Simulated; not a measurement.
# InP: energies, forces and stress near the listed structure, part 2 of 2

Aim: see how energy, forces, stress and gap of InP answer to moves of single atoms, random distortions, further strains and shifts, distortions that keep the symmetry. Nothing is relaxed unless a step says so.

DFT PBE, scalar-relativistic, plane waves, PAW.

## 9. A single atom displaced

The COD entry's cell or inner coordinates are ideal or old and differ from later refinements, so a difference from it is no clean test against experiment.

Against the listed cell: atom 1 (In) moved by 0.15 Å.

input.yaml reads:

```yaml
crystal:
  lattice:
    - [0.0, 2.9305, 2.9305]
    - [2.9305, 0.0, 2.9305]
    - [2.9305, 2.9305, 0.0]
  atoms:
    - { symbol: In, position: [-0.0301876813, 0.0323818461, 0.0170397543] }
    - { symbol: P, position: [0.75, 0.75, 0.75] }
basis:
  ecutwfc: 420
kpoints:
  mp_grid: { grid: [8, 8, 8] }
hamiltonian:
  xc: pbe
scf:
  occupations: { method: gaussian, width: 0.02 }
output:
  forces: true
  stress: true
  eigenvalues: true
  populations: true
```

Command:

```console
$ dft run input.yaml --threads 1 --pin off --max-ram 1331MiB --backend cpu --events-out ev --progress --plain --runs-dir out
```

The program printed:

```text
Warning: RAYON_NUM_THREADS=1 ignored (pool sized by the plan → 1); use --threads N
Engine: dft, x86_64-unknown-linux-gnu
Pseudopotentials: kind: paw
Pseudopotential: In, paw, valence charge 13, recommended cutoff 420 eV (normal), In.paw
Pseudopotential: P, paw, valence charge 5, recommended cutoff 420 eV (normal), P.paw
Functional definition: PBE
  parameter kappa = 0.804
  parameter beta = 0.06672455060314922
  exchange = pbe_x(kappa = kappa, mu = beta*pi^2/3)
  correlation = pbe_c(beta = beta)
Crystal: 2 atoms, lattice volume = 50.333 Å³
Basis set: ecut = 420 eV, 941 PW (Γ), exchange–correlation on 60×60×60 points (8 copies of the dense FFT grid, shifted against one another)
Bands: 13, of which v1, the nominal top of the filled ones, is band 9 counted from 1 (8 counted from 0)
Symmetry: 1 space group operations
Space group: P1 (ITA 1), of the structure as read, at distance tolerance 3.7e-5 Å
k-points: 260 of 512 (time reversal used)
Non-local potential: In, projectors of the file, l = 0: 2, l = 1: 2, l = 2: 2, l = 3: 2
Non-local potential: P, projectors of the file, l = 0: 2, l = 1: 2, l = 2: 2
PAW form: soft (Blöchl's): semilocal exchange-correlation on the pseudo side does not see the compensation charge
PAW one-centre angular grid: In, 590 points (default); XC on 64 Gauss nodes
PAW one-centre angular grid: P, 110 points (default); XC on 64 Gauss nodes
Initial density: superposition of atomic densities (neutral atoms: chi_scale 0, normalization atom), corrected by the library's trained network
Initial wavefunctions: pseudopotential atomic-orbital guess
Functional: x = pbe(κ = 0.804, μ = 0.2195149727645171), c = pbe(β = 0.06672455060314922)
SCF iter   1: F=—  HF=-6353.889973 eV  |F-HF|=—  |Δ(HF+E_count)|=         —  Δρ=1.93e-3  dr2=3.86e-3  ethr=1.77e-3  ⟨swp⟩=6.6  Hψ=23511  notcnv=0
preconditioner: auto → none  [insulator: Δε(μ)=0.483 eV  Ē_g=14.763 eV  σ=0.020 eV  W_gap=1.00  n_scr=14 (ndim 8)  ℏωp=22.2 eV  f_vac=0.019  D(μ)=0.00/eV (n_scr^D=0)  ε∞_Penn≈3.3]
SCF iter   2: F=—  HF=-6353.887791 eV  |F-HF|=—  |Δ(HF+E_count)|=   2.18e-3  Δρ=1.21e-3  dr2=7.41e-4  ethr=2.14e-5  ⟨swp⟩=2.9  Hψ=9639  notcnv=0
SCF iter   3: F=—  HF=-6353.887573 eV  |F-HF|=—  |Δ(HF+E_count)|=   2.18e-4  Δρ=3.68e-4  dr2=6.74e-5  ethr=4.12e-6  ⟨swp⟩=2.0  Hψ=5873  notcnv=0
SCF iter   4: F=—  HF=-6353.887608 eV  |F-HF|=—  |Δ(HF+E_count)|=   3.56e-5  Δρ=1.27e-4  dr2=6.05e-6  ethr=3.74e-7  ⟨swp⟩=2.0  Hψ=5724  notcnv=0
SCF iter   5: F=—  HF=-6353.887609 eV  |F-HF|=—  |Δ(HF+E_count)|=   4.05e-7  Δρ=4.65e-5  dr2=1.26e-6  ethr=3.36e-8  ⟨swp⟩=2.0  Hψ=5720  notcnv=0
SCF iter   6: F=-6353.887609 eV  HF=-6353.887609 eV  |F-HF|=5.61e-9  |Δ(HF+E_count)|=   4.82e-8  Δρ=6.75e-6  dr2=3.13e-8  ethr=5.56e-10  ⟨swp⟩=4.9  Hψ=18709  notcnv=0
SCF 1 converged in 6 iterations: F = -6353.887609 eV  dr2 = 3.13e-8
SCF converged after 6 iterations
Free energy (F): -6353.887609 eV
Harris-Foulkes:  -6353.887609 eV  (|F-HF|=5.61e-9)
Internal energy: -6353.887609 eV  (E = F + TS)
E sigma→0 (E₀):  -6353.887609 eV
Fermi energy:    7.470095 eV
--- Per-component energies (eV) ---
  E_band       = -52.478598
  E_kinetic    = 313.911532
  E_local      = -1399.549472  (includes V_loc(G=0)·N_el)
  E_nonlocal   = 401.524816
  E_hartree    = 551.983098
  E_xc         = -276.767887
  E_vxc        = -160.086456  (∫ρ·V_xc dr)
  E_paw        = -4725.161892  (= ΣΔE_a)
  E_vpaw       = -312.248461  (= ΣTr[D̂ρ^β])
  E_aug_tail   = 0.000029  (compensation charges beyond the density's cutoff)
  E_ewald      = -1219.827833
  E_smearing   = -0.000000  (= −TS)
  E_closure    = -0.000000  (closes the sum)
  Σ components = -6353.887609   (vs F -6353.887609, Δ=0.00e0)
--- Forces (eV/Å), atoms counted from 1 ---
  atom   1  In    -1.18696544     0.35601349    -0.19996744
  atom   2  P      1.18699532    -0.35602041     0.19996369
  max |Σ_I F_I| component: 2.99e-5 eV/Å
--- Stress (GPa, compression-positive) ---
        3.389618      -0.575058       1.180062
       -0.575058       4.141025      -4.097777
        1.180062      -4.097777       4.201616
  P = ⅓ Tr σ = 3.9108 GPa (39.108 kbar)
--- Band table (eV; the first three rows and the last of 260) ---
  k-point 0: bands = ["-7.2776", "-7.2426", "-7.1895", "-7.0728", "-7.0713", "-4.5085", "6.6778", "7.0339", "7.2198", "7.7203", "10.9847", "11.0562", "11.3119"]
  k-point 1: bands = ["-7.2874", "-7.2387", "-7.1829", "-7.0726", "-7.0720", "-4.3312", "5.3241", "6.6643", "7.0398", "8.6847", "11.1723", "11.2399", "11.6392"]
  k-point 2: bands = ["-7.3211", "-7.2191", "-7.1703", "-7.0721", "-7.0686", "-3.8316", "3.4181", "6.2425", "6.6897", "8.8779", "11.5329", "12.0563", "12.4162"]
  k-point 259: bands = ["-7.3589", "-7.2167", "-7.1796", "-7.0627", "-7.0520", "-2.8607", "1.4678", "5.7404", "6.3188", "8.3811", "11.3256", "12.1439", "14.0255"]
--- Löwdin populations: 2 sites ---
  site symbol       q [e]
     0     In     12.6900
     1      P      5.2649
  spilling = 0.002509 (of n_electrons = 18.000000)
```

Wall time 36 s (1 thread of an x86-64 CPU, shared host); peak memory 0.5 GiB.

Site by site:

```csv
atom,Löwdin electrons
In1,12.69
P2,5.26
```

Sizes of the forces (eV/Å): In1 1.26, P2 1.26.

## 10. A distortion of lower symmetry

The change: strain xx, yy, zz, yz, xz, xy = -0.8, -5.0, -0.8, +2.5, -4.0, -2.5 %; atoms moved by 0.06 Å root mean square, at most 0.06 Å.

input.yaml reads:

```yaml
crystal:
  lattice:
    - [-0.19153748, 2.85770638, 2.97990823]
    - [2.78837075, 0.0, 2.78837075]
    - [2.83127327, 2.70907142, -0.04290252]
  atoms:
    - { symbol: In, position: [0.0148874541, -0.0004222424, -0.0140429692] }
    - { symbol: P, position: [0.7351125459, 0.7504222424, 0.7640429692] }
basis:
  ecutwfc: 420
kpoints:
  mp_grid: { grid: [8, 8, 8] }
hamiltonian:
  xc: pbe
scf:
  occupations: { method: gaussian, width: 0.02 }
output:
  forces: true
  stress: true
  eigenvalues: true
  populations: true
```

Command:

```console
$ dft run input.yaml --threads 1 --pin off --max-ram 1331MiB --backend cpu --events-out ev --progress --plain --runs-dir out
```

The program printed, shortened:

```text
Warning: RAYON_NUM_THREADS=1 ignored (pool sized by the plan → 1); use --threads N
[...]
Pseudopotentials: kind: paw
Pseudopotential: In, paw, valence charge 13, recommended cutoff 420 eV (normal), In.paw
Pseudopotential: P, paw, valence charge 5, recommended cutoff 420 eV (normal), P.paw
Functional definition: PBE
[...]
Crystal: 2 atoms, lattice volume = 46.859 Å³
Basis set: ecut = 420 eV, 929 PW (Γ), exchange–correlation on 60×54×54 points (8 copies of the dense FFT grid, shifted against one another)
Bands: 13, of which v1, the nominal top of the filled ones, is band 9 counted from 1 (8 counted from 0)
Symmetry: 2 space group operations
Space group: Cm (ITA 8), of the structure as read, at distance tolerance 3.6e-5 Å
k-points: 150 of 512 (time reversal used)
[...]
SCF iter   1: F=—  HF=-6353.724099 eV  |F-HF|=—  |Δ(HF+E_count)|=         —  Δρ=1.64e-3  dr2=2.18e-3  ethr=1.77e-3  ⟨swp⟩=6.7  Hψ=13550  notcnv=0
[...]
SCF iter   6: F=-6353.722141 eV  HF=-6353.722141 eV  |F-HF|=4.26e-9  |Δ(HF+E_count)|=   2.98e-7  Δρ=4.97e-6  dr2=1.10e-8  ethr=5.56e-10  ⟨swp⟩=7.7  Hψ=10605  notcnv=0
[...]
SCF converged after 6 iterations
Free energy (F): -6353.722141 eV
[...]
E sigma→0 (E₀):  -6353.722141 eV
Fermi energy:    8.526792 eV
[...]
--- Forces (eV/Å), atoms counted from 1 ---
  atom   1  In     0.20398771     0.79304690    -0.20398771
  atom   2  P     -0.20397576    -0.79307008     0.20397576
[...]
--- Stress (GPa, compression-positive) ---
        9.237123       1.396868       6.880584
        1.396867      10.598653      -1.396867
        6.880584      -1.396868       9.237123
  P = ⅓ Tr σ = 9.6910 GPa (96.910 kbar)
--- Band table (eV; the first three rows and the last of 150) ---
  k-point 0: bands = ["-6.4600", "-6.4303", "-6.4090", "-6.2392", "-6.2387", "-4.0636", "7.4352", "8.0543", "8.3060", "8.7475", "11.6708", "12.3208", "12.6205"]
[...]
--- Löwdin populations: 2 sites ---
  site symbol       q [e]
     0     In     12.6913
     1      P      5.2603
  spilling = 0.002687 (of n_electrons = 18.000000)
```

Wall time 19 s (1 thread of an x86-64 CPU, shared host); peak memory 0.41 GiB.

Site by site:

```csv
atom,Löwdin electrons
In1,12.69
P2,5.26
```

## 11. Results

This closing draws on all 2 parts.

```
step                                    case  energy (meV/atom)  pressure (GPa)  largest force (eV/Å)  gap on the mesh (eV)
   2  random moves and strain, cell strained               +0.0             9.8                  3.24                  0.66
   3      a random distortion, cell strained             -155.8            10.2                  0.73                  1.02
   4                          one atom moved             -112.9             5.0                  2.66                  0.48
   5  random moves and strain, cell strained             -137.7            11.7                  0.70                  1.13
   6         a change within the space group             -255.5             1.5                  0.00                  0.57
   7              a change within a subgroup              -62.7             2.0                  0.78                  0.46
   8              a change within a subgroup             -164.6             3.5                  1.03                  0.44
   9                 a single atom displaced             -198.9             3.9                  1.26                  0.50
  10          a distortion of lower symmetry             -116.2             9.7                  0.84                  0.44
```

Energies are counted from step 2, with the smearing taken to zero. 

**Reading.** Among the distorted cells of the listed formula and level the largest force, 3.24 eV/Å, comes in step 2, shared by 2 atoms. Among the distorted cells of the listed formula and level the gap runs from 0.44 eV to 1.13 eV.

These are semilocal Kohn-Sham gaps, which aren't the measured quantity. Such gaps usually fall short of the measured ones.
